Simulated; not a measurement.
Write the native input for the program that does the following.

```yaml
Task: relaxation of cell and atoms
Functional: LDA
Potentials_or_basis: built-in PAW
Cutoff: "420 eV (not typed: the program's choice for these potentials)"
k_mesh: 5 × 5 × 8
Occupations: fermi-dirac, width 0.05 eV
Spin: collinear spin, ferromagnetic start
Starting_moments: "[2.0, 0.0, 0.0, 0.0, 0.0] μB"
```

The system is CoCl2O2.

```
CELL_PARAMETERS angstrom
3.58087 -3.92695 0.00000
3.58087 3.92695 0.00000
-0.42040 0.00000 3.45761
ATOMIC_POSITIONS crystal
Co 0.00000 0.00000 0.00000
Cl 0.76552 0.76552 0.42794
Cl 0.23448 0.23448 0.57206
O 0.79184 0.20816 0.00000
O 0.20816 0.79184 0.00000
```

The cell comes from a database or a generator and needn't be the stable form of this composition.

One way to write it, as run:

input.yaml

```yaml
crystal:
  lattice:
    - [3.580871, -3.926953, 0.0]
    - [3.580871, 3.926953, 0.0]
    - [-0.420397, 0.0, 3.457614]
  atoms:
    - { symbol: Co, position: [0.0, 0.0, 0.0], spin: 2.0 }
    - { symbol: Cl, position: [0.765523, 0.765523, 0.427941] }
    - { symbol: Cl, position: [0.234477, 0.234477, 0.572059] }
    - { symbol: O, position: [0.791837, 0.208163, 0.0] }
    - { symbol: O, position: [0.208163, 0.791837, 0.0] }
hamiltonian:
  xc: lda
  pseudopotentials: { kind: paw }
magnetization:
  spin_polarized: true
kpoints:
  mp_grid: { grid: [5, 5, 8] }
scf:
  occupations: { method: fermi_dirac, width: 0.05 }
output:
  forces: true
  stress: true
  eigenvalues: true
relax:
  f_tol: 0.01
  max_steps: 40
  cell: { stress_tol: 0.05 }
```

Potentials or basis: built-in PAW.

Run with:

```console
$ dft run input.yaml --threads 2 --pin off --max-ram 5632MiB --backend cpu --events-out ev --progress --plain --runs-dir out
```

Results of the run:

```json
{
 "Relaxed volume": "12.61 Å³/atom",
 "Relaxed cell": "a = 4.367 Å, b = 4.367 Å, c = 3.307 Å, α = 90.10°, β = 90.10°, γ = 88.58°",
 "Space group after relaxing (to 0.05 Å)": "Cmmm (No. 65)",
 "Energy gained by relaxing": "112.9 meV/atom",
 "Ionic steps": "19",
 "Pressure after relaxing": "0.0 GPa",
 "Band gap on the k mesh": "none (metal or under the smearing width)",
 "Net moment": "0.77 μB per cell",
 "Absolute moment": "0.82 μB per cell",
 "Site moments": "Co +0.42; Cl -0.00; O +0.12 μB"
}
```

Caveat: the volume moved by over 15 %; the plane-wave basis is chosen anew once the cell has moved, so the energies of steps on either side of that aren't comparable; the pressure holds a Pulay correction of +0.6 GPa for the finite cutoff; a cell with one magnetic atom can't hold antiferromagnetic order, which such compounds often take; semilocal functionals often make such compounds metallic where correlation or magnetic order opens a gap, which also shifts bond lengths; the PAW data sets come from PBE, with cores solved anew for the run's functional, which leaves a small shift of forces and pressure.

Wall time 3.3 min on 2 threads of Arm Neoverse V2, with other jobs on the host, peak memory 0.54 GiB.
